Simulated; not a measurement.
# SrCd3: single points about a listed cell

How do energy, forces, pressure and gap of SrCd3 change under moves of single atoms, further strains and shifts, distortions that keep the symmetry? Each case is one self-consistent run.

Method: DFT PBEsol, scalar-relativistic, plane waves, PAW.

**1. The system as given**

It takes space group Fm-3m (No. 225, cubic). The conventional cell has a = 7.438 Å, b = 7.438 Å, c = 7.438 Å, α = 90.00°, β = 90.00°, γ = 90.00°. Sr (site symmetry m-3m) is surrounded by 8 Cd at 3.22 Å. Cd (site symmetry -43m) has 4 Sr at 3.22 Å and 4 Cd at 3.22 Å as nearest neighbours. Cd (site symmetry m-3m) is surrounded by 8 Cd at 3.22 Å.

Coordinates:

```cif
data_structure
_symmetry_space_group_name_H-M 'P 1'
_symmetry_Int_Tables_number 1
_cell_length_a 5.2591
_cell_length_b 5.2591
_cell_length_c 5.2591
_cell_angle_alpha 60.000
_cell_angle_beta 60.000
_cell_angle_gamma 60.000
_cell_volume 102.85
loop_
_atom_site_label
_atom_site_type_symbol
_atom_site_fract_x
_atom_site_fract_y
_atom_site_fract_z
_atom_site_occupancy
Sr1 Sr 0.00000 0.00000 0.00000 1
Cd1 Cd 0.25000 0.25000 0.25000 1
Cd2 Cd 0.75000 0.75000 0.75000 1
Cd3 Cd 0.50000 0.50000 0.50000 1
```

The structure comes from the Materials Project (structure only).

**2. A single atom displaced**

The change: atom 1 (Sr) moved by 0.23 Å.

Input file input.yaml:

```yaml
crystal:
  lattice:
    - [0.0, 3.71876144, 3.71876144]
    - [3.71876144, 0.0, 3.71876144]
    - [3.71876144, 3.71876144, 0.0]
  atoms:
    - { symbol: Sr, position: [0.0302520078, 0.0302520078, -0.0302520078] }
    - { symbol: Cd, position: [0.25, 0.25, 0.25] }
    - { symbol: Cd, position: [0.75, 0.75, 0.75] }
    - { symbol: Cd, position: [0.5, 0.5, 0.5] }
basis:
  ecutwfc: 420
kpoints:
  mp_grid: { grid: [8, 8, 8] }
hamiltonian:
  xc: pbesol
scf:
  occupations: { method: gaussian, width: 0.1 }
output:
  forces: true
  stress: true
  eigenvalues: true
  populations: true
```

On the command line:

```bash
> dft run input.yaml --threads 1 --pin off --max-ram 1331MiB --backend cpu --events-out ev --progress --plain --runs-dir out
```

Standard output, cut to the lines that bear on the results:

```text
Warning: RAYON_NUM_THREADS=1 ignored (pool sized by the plan → 1); use --threads N
[...]
Pseudopotentials: kind: paw
Pseudopotential: Sr, paw, valence charge 10, recommended cutoff 420 eV (normal), Sr.paw
Pseudopotential: Cd, paw, valence charge 20, recommended cutoff 420 eV (normal), Cd.paw
Functional definition: PBEsol
[...]
Crystal: 4 atoms, lattice volume = 102.855 Å³
Basis set: ecut = 420 eV, 1989 PW (Γ), exchange–correlation on 72×72×72 points (8 copies of the dense FFT grid, shifted against one another)
Bands: 42, of which v1, the nominal top of the filled ones, is band 35 counted from 1 (34 counted from 0)
Symmetry: 8 space group operations
Space group: I4mm (ITA 107), of the structure as read, at distance tolerance 4.7e-5 Å
k-points: 59 of 512 (time reversal used)
[...]
SCF iter   1: F=—  HF=-28045.208047 eV  |F-HF|=—  |Δ(HF+E_count)|=         —  Δρ=4.06e-3  dr2=1.60e-2  ethr=1.77e-3  ⟨swp⟩=8.2  Hψ=10338  notcnv=0  defer=7
[...]
SCF iter   7: F=-28045.206321 eV  HF=-28045.206321 eV  |F-HF|=3.97e-8  |Δ(HF+E_count)|=   7.89e-8  Δρ=6.01e-6  dr2=6.00e-8  ethr=1.43e-10  ⟨swp⟩=10.4  Hψ=11232  notcnv=0
[...]
SCF converged after 7 iterations
Free energy (F): -28045.206321 eV
[...]
E sigma→0 (E₀):  -28045.201664 eV
Entropy (-TS):   -0.009312 eV (-2.328 meV/atom)
Fermi energy:    11.581605 eV
[...]
--- Forces (eV/Å), atoms counted from 1 ---
  atom   1  Sr     0.00000000     0.00000000    -1.00101976
  atom   2  Cd    -0.00000000     0.00000000     0.42878435
  atom   3  Cd     0.00000000    -0.00000000     0.42878435
  atom   4  Cd     0.00000000     0.00000000     0.14345727
[...]
--- Stress (GPa, compression-positive) ---
       -1.012703       0.000000       0.000000
        0.000000      -1.012703       0.000000
        0.000000       0.000000      -1.213650
  P = ⅓ Tr σ = -1.0797 GPa (-10.797 kbar)
--- Band table (eV; the first three rows and the last of 59) ---
[...]
--- Löwdin populations: 4 sites ---
  site symbol       q [e]
     0     Sr      8.9850
     1     Cd     19.5766
     2     Cd     19.5766
     3     Cd     19.5361
  spilling = 0.033224 (of n_electrons = 70.000000)
```

It took 41 s on 1 thread of an x86-64 CPU, shared host; peak memory 0.46 GiB.

Site by site:

```tsv
atom	Löwdin electrons
Sr1	8.98
Cd2	19.58
Cd3	19.58
Cd4	19.54
```

The Löwdin counts miss 2.33 of the 70 electrons, which the atomic orbitals do not span, so they are no charges.

**3. Changed: xc lda, ecutwfc left out**

Changes to input.yaml since step 2:

```diff
@@ -10,4 +10,2 @@
     - { symbol: Cd, position: [0.5, 0.5, 0.5] }
-basis:
-  ecutwfc: 420
 kpoints:
@@ -15,3 +13,3 @@
 hamiltonian:
-  xc: pbesol
+  xc: lda
 scf:
@@ -20,4 +18,3 @@
   forces: true
+  eigenvalues: true
   stress: true
-  eigenvalues: true
-  populations: true
```

On the command line:

```bash
> dft run input.yaml --threads 1 --pin off --max-ram 1331MiB --backend cpu --events-out ev --progress --plain --runs-dir out
```

Standard output:

```text
Warning: RAYON_NUM_THREADS=1 ignored (pool sized by the plan → 1); use --threads N
Engine: dft, x86_64-unknown-linux-gnu
Pseudopotentials: kind: paw
Pseudopotential: Sr, paw, valence charge 10, recommended cutoff 420 eV (normal), Sr.paw
Pseudopotential: Cd, paw, valence charge 20, recommended cutoff 420 eV (normal), Cd.paw
Functional definition: SPW92
  exchange = slater_x
  correlation = pw_c
Crystal: 4 atoms, lattice volume = 102.855 Å³
Basis set: ecut = 420 eV, 1989 PW (Γ)
Bands: 42, of which v1, the nominal top of the filled ones, is band 35 counted from 1 (34 counted from 0)
Symmetry: 8 space group operations
Space group: I4mm (ITA 107), of the structure as read, at distance tolerance 4.7e-5 Å
k-points: 59 of 512 (time reversal used)
Non-local potential: Sr, projectors of the file, l = 0: 3, l = 1: 2, l = 2: 2
Non-local potential: Cd, projectors of the file, l = 0: 3, l = 1: 2, l = 2: 2, l = 3: 1
PAW form: soft (Blöchl's): semilocal exchange-correlation on the pseudo side does not see the compensation charge
PAW frozen core: Sr, regenerated for the run's functional, and the local potential with it (the file was generated under x = pbe(κ = 0.804, μ = 0.2195149727645171), c = pbe(β = 0.06672455060314922))
PAW frozen core: Cd, regenerated for the run's functional, and the local potential with it (the file was generated under x = pbe(κ = 0.804, μ = 0.2195149727645171), c = pbe(β = 0.06672455060314922))
PAW one-centre angular grid: Sr, 110 points (default); XC on 64 Gauss nodes
PAW one-centre angular grid: Cd, 590 points (default); XC on 64 Gauss nodes
Initial density: superposition of atomic densities (neutral atoms: chi_scale 0, normalization atom), corrected by the library's trained network
Initial wavefunctions: pseudopotential atomic-orbital guess
Functional: x = slater, c = lda
SCF iter   1: F=—  HF=-27798.805825 eV  |F-HF|=—  |Δ(HF+E_count)|=         —  Δρ=7.55e-3  dr2=3.86e-2  ethr=1.77e-3  ⟨swp⟩=8.2  Hψ=10317  notcnv=0  defer=9
preconditioner: auto → Kerker (q_TF=auto, 2.559 Å⁻¹)  [metal: Δε(μ)=0.007 eV  Ē_g=11.785 eV  σ=0.100 eV  W_gap=0.04  n_scr=26 (ndim 8)  ℏωp=24.3 eV  f_vac=0.000  D(μ)=1.91/eV (n_scr^D=14)]
SCF iter   2: F=—  HF=-27798.798306 eV  |F-HF|=—  |Δ(HF+E_count)|=   7.52e-3  Δρ=2.93e-3  dr2=6.12e-3  ethr=5.51e-5  ⟨swp⟩=2.0  Hψ=3923  notcnv=0  defer=18
SCF iter   3: F=—  HF=-27798.796972 eV  |F-HF|=—  |Δ(HF+E_count)|=   1.33e-3  Δρ=1.02e-3  dr2=1.35e-3  ethr=8.75e-6  ⟨swp⟩=2.5  Hψ=3469  notcnv=0  defer=18
SCF iter   4: F=—  HF=-27798.796578 eV  |F-HF|=—  |Δ(HF+E_count)|=   3.93e-4  Δρ=2.03e-4  dr2=1.02e-4  ethr=1.93e-6  ⟨swp⟩=2.0  Hψ=2624  notcnv=0  defer=18
SCF iter   5: F=—  HF=-27798.796539 eV  |F-HF|=—  |Δ(HF+E_count)|=   3.87e-5  Δρ=6.73e-5  dr2=6.04e-6  ethr=1.45e-7  ⟨swp⟩=2.0  Hψ=3697  notcnv=0  defer=18
SCF iter   6: F=—  HF=-27798.796558 eV  |F-HF|=—  |Δ(HF+E_count)|=   1.85e-5  Δρ=2.90e-5  dr2=8.28e-7  ethr=8.63e-9  ⟨swp⟩=2.0  Hψ=3925  notcnv=0  defer=18
SCF iter   7: F=—  HF=-27798.796558 eV  |F-HF|=—  |Δ(HF+E_count)|=   1.88e-7  Δρ=1.03e-5  dr2=1.21e-7  ethr=1.18e-9  ⟨swp⟩=2.0  Hψ=3927  notcnv=0  defer=18
SCF iter   8: F=-27798.796558 eV  HF=-27798.796558 eV  |F-HF|=2.34e-9  |Δ(HF+E_count)|=   2.29e-8  Δρ=1.68e-6  dr2=5.00e-9  ethr=1.43e-10  ⟨swp⟩=10.3  Hψ=10498  notcnv=0
SCF 1 converged in 8 iterations: F = -27798.796558 eV  dr2 = 5.00e-9
SCF converged after 8 iterations
Free energy (F): -27798.796558 eV
Harris-Foulkes:  -27798.796558 eV  (|F-HF|=2.34e-9)
Internal energy: -27798.786897 eV  (E = F + TS)
E sigma→0 (E₀):  -27798.791727 eV
Entropy (-TS):   -0.009661 eV (-2.415 meV/atom)
Fermi energy:    11.386592 eV
--- Per-component energies (eV) ---
  E_band       = -1414.234760
  E_kinetic    = 1762.021801
  E_local      = -10713.823885  (includes V_loc(G=0)·N_el)
  E_nonlocal   = 322.848017
  E_hartree    = 4851.729881
  E_xc         = -699.149643
  E_vxc        = -827.291648  (∫ρ·V_xc dr)
  E_paw        = -14435.030422  (= ΣΔE_a)
  E_vpaw       = -1661.450670  (= ΣTr[D̂ρ^β])
  E_aug_tail   = 0.000029  (compensation charges beyond the density's cutoff)
  E_ewald      = -8889.976516
  E_core_change = 2.593842  (= ΣΔE_core)
  E_smearing   = -0.009661  (= −TS)
  E_closure    = -0.000000  (closes the sum)
  Σ components = -27798.796558   (vs F -27798.796558, Δ=0.00e0)
--- Forces (eV/Å), atoms counted from 1 ---
  atom   1  Sr     0.00000000     0.00000000    -0.91114750
  atom   2  Cd     0.00000000     0.00000000     0.39533224
  atom   3  Cd     0.00000000    -0.00000000     0.39533224
  atom   4  Cd     0.00000000     0.00000000     0.12049798
  max |Σ_I F_I| component: 1.50e-5 eV/Å
--- Stress (GPa, compression-positive) ---
       -3.094259       0.000000       0.000000
        0.000000      -3.094259       0.000000
        0.000000       0.000000      -3.273489
  P = ⅓ Tr σ = -3.1540 GPa (-31.540 kbar)
--- Band table (eV; the first three rows and the last of 59) ---
  k-point 0: bands = ["-91.1210", "-91.1209", "-90.9057", "-52.2679", "-52.2679", "-52.2435", "-52.2423", "-52.2266", "-52.2266", "-52.0317", "-52.0267", "-52.0267", "-23.8804", "-6.0162", "-6.0162", "-6.0125", "2.4304", "2.4415", "2.6776", "2.6776", "2.6827", "2.6921", "2.7087", "2.7087", "3.0489", "3.0536", "3.1736", "3.1748", "3.1748", "3.1878", "3.1944", "4.2523", "11.2004", "11.6096", "11.6096", "11.8666", "13.5568", "13.7824", "13.9214", "13.9214", "14.7174", "14.9714"]
  k-point 1: bands = ["-91.1210", "-91.1209", "-90.9057", "-52.2679", "-52.2679", "-52.2434", "-52.2423", "-52.2266", "-52.2266", "-52.0317", "-52.0267", "-52.0267", "-23.8803", "-6.0208", "-6.0167", "-6.0135", "2.4579", "2.4671", "2.6210", "2.6522", "2.6537", "2.7118", "2.7232", "2.7559", "3.0190", "3.0235", "3.1656", "3.1799", "3.1842", "3.2014", "3.2026", "4.4105", "10.2739", "11.5263", "11.6010", "12.3133", "13.1891", "13.4801", "13.5068", "15.2235", "15.4283", "15.6839"]
  k-point 2: bands = ["-91.1210", "-91.1209", "-90.9057", "-52.2679", "-52.2679", "-52.2433", "-52.2424", "-52.2266", "-52.2266", "-52.0317", "-52.0267", "-52.0267", "-23.8799", "-6.0329", "-6.0180", "-6.0147", "2.5291", "2.5323", "2.5696", "2.6151", "2.6160", "2.7244", "2.7362", "2.8071", "2.9561", "2.9617", "3.1282", "3.1621", "3.1669", "3.2426", "3.2429", "4.8842", "9.0011", "11.3826", "11.4934", "11.9318", "13.2494", "13.3242", "14.2923", "15.1376", "16.0802", "16.1235"]
  k-point 58: bands = ["-91.1210", "-91.1209", "-90.9057", "-52.2680", "-52.2680", "-52.2437", "-52.2420", "-52.2266", "-52.2266", "-52.0318", "-52.0266", "-52.0266", "-23.8790", "-6.0471", "-6.0231", "-6.0231", "2.4678", "2.5348", "2.5348", "2.5510", "2.6173", "2.7993", "2.7993", "2.8454", "2.8745", "3.0383", "3.0422", "3.0871", "3.1216", "3.2934", "3.2934", "7.2318", "7.3998", "8.9973", "10.7150", "10.7150", "13.0431", "14.6530", "14.6530", "15.0875", "16.6375", "18.2690"]
```

It took 33 s on 1 thread of an x86-64 CPU, shared host; peak memory 0.45 GiB.

```tsv
run	ending	energy change	pressure (GPa)	gap (eV)	force (eV/Å)	cycles	time
step 2	converged	-	-1.1	0.00	1.00	7	41 s
variant	converged	not comparable	-3.2	0.00	0.91	8	33 s
```

A change of functional puts the total energy on another scale; the pressure goes from -1.1 to -3.2 GPa and the largest force goes from 1.00 to 0.91 eV/Å. At this fixed cell a lower pressure means that this functional prefers a smaller volume than the reference.

**4. Forces of step 2**

Sizes of the forces (eV/Å): Sr1 1.00, Cd2 0.43, Cd3 0.43, Cd4 0.14.

(Continued in part 2 of 2.)
